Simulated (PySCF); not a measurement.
# The bond of SeS, level by level

One job finds the state of SeS, follows it along the bond with each method and fits the curves.

The runs use PySCF 2.14.0; Se def2-TZVPP, S def2-TZVPP, no relativity.

## 1. Set-up

A driver script around PySCF takes these settings:

- atoms: Se, S
- charge: 0
- basis: Se def2-TZVPP, S def2-TZVPP
- Hamiltonian: no relativity
- basis functions: 90
- electrons treated: 50
- masses in u: 79.9165, 31.9721
- levels: PBE0, PBE, r²SCAN, B97-3, BP86, TPSSh, revPBE, HSE06, HF, MP2, SCS-MP2, CCSD, CCSD(T)
- grid: 80 radial by 434 angular points
- occupations: held fixed by the projection of orbital angular momentum
- dissociation limit: Se + S, each in its ground configuration
- starting distance in angstrom: 2.100
- values of 2S to try: 0, 2, 4

On the command line:

```sh
$ OMP_NUM_THREADS=1 python dia.py task.json out
```

The runs that follow: First curve: PBE0; Other states along the same grid; PBE (GGA); r²SCAN; B97-3 (global hybrid GGA); BP86; TPSSh (hybrid meta-GGA); revPBE (GGA); HSE06 (range-separated hybrid); ROHF; Adding correlation.

Q: Predict the outcome of this session. Wanted: for each run, Re; ωe; De; μ.

The runs gave:

Lowest PBE0 solution found, without spin–orbit coupling: ³Σ⁻ (triplet), unpaired electrons π ↑↑. State 2 has its PBE0 minimum 0.23 eV higher, as a spin-mixed determinant (⟨S²⟩ = 1.01), so this is no gap between pure states. State 3 has its PBE0 minimum 1.02 eV higher. State 4 has its PBE0 minimum 3.49 eV higher. The other levels ran on the lowest alone.

```tsv
level	Re (Å)	ωe (cm⁻¹)	De (eV)	μ (D)
ROHF	2.002	633	1.66	-0.77
ROHF-SCS-MP2	2.041	557	3.77	n/a
ROHF-CCSD	2.033	578	3.41	n/a
ROHF-CCSD(T)	2.046	555	3.70	n/a
PBE	2.058	538	4.49	-0.57
revPBE	2.063	533	4.22	-0.58
BP86	2.062	531	4.46	-0.55
r²SCAN	2.038	562	4.28	-0.53
TPSSh	2.040	559	4.14	-0.55
PBE0	2.028	578	4.11	-0.58
B97-3	2.040	566	4.09	-0.66
HSE06	2.031	574	4.13	-0.57
measured	2.0367	555.56	n/a	n/a
```

De is counted to Se + S in their ground configurations. A positive dipole means Se(−)S(+). No constants: ROHF-MP2 (the points don't follow one smooth fit).

Measured values: Huber and Herzberg, Constants of Diatomic Molecules, 1979.

Differences from the measured constants:

```tsv
level	Re (mÅ)	ωe (%)
ROHF	-35	+13.9
ROHF-SCS-MP2	+5	+0.2
ROHF-CCSD	-4	+4.0
ROHF-CCSD(T)	+9	-0.1
PBE	+21	-3.2
revPBE	+26	-4.0
BP86	+25	-4.4
r²SCAN	+1	+1.1
TPSSh	+4	+0.6
PBE0	-8	+4.1
B97-3	+4	+1.8
HSE06	-6	+3.4
```

In words: Judged by the measured constants: best bond length r²SCAN (+1 mÅ), worst ROHF (-35 mÅ); best wavenumber ROHF-CCSD(T) (-0.1 %), worst ROHF (+13.9 %). Hartree–Fock makes the bond too short and too stiff against this reference, as it mostly does. PBE gives a bond that is too long and too soft, as GGAs tend to. Among the levels with a De in the table, it runs from 1.66 eV (ROHF) to 4.49 eV (PBE).

Correlated steps freeze 14 core orbitals.

**Sources of the measured values.**

Huber and Herzberg, Constants of Diatomic Molecules, 1979 reports, for the gas: bond length Re 2.0367 Å; harmonic wavenumber ωe 555.56 cm⁻¹.
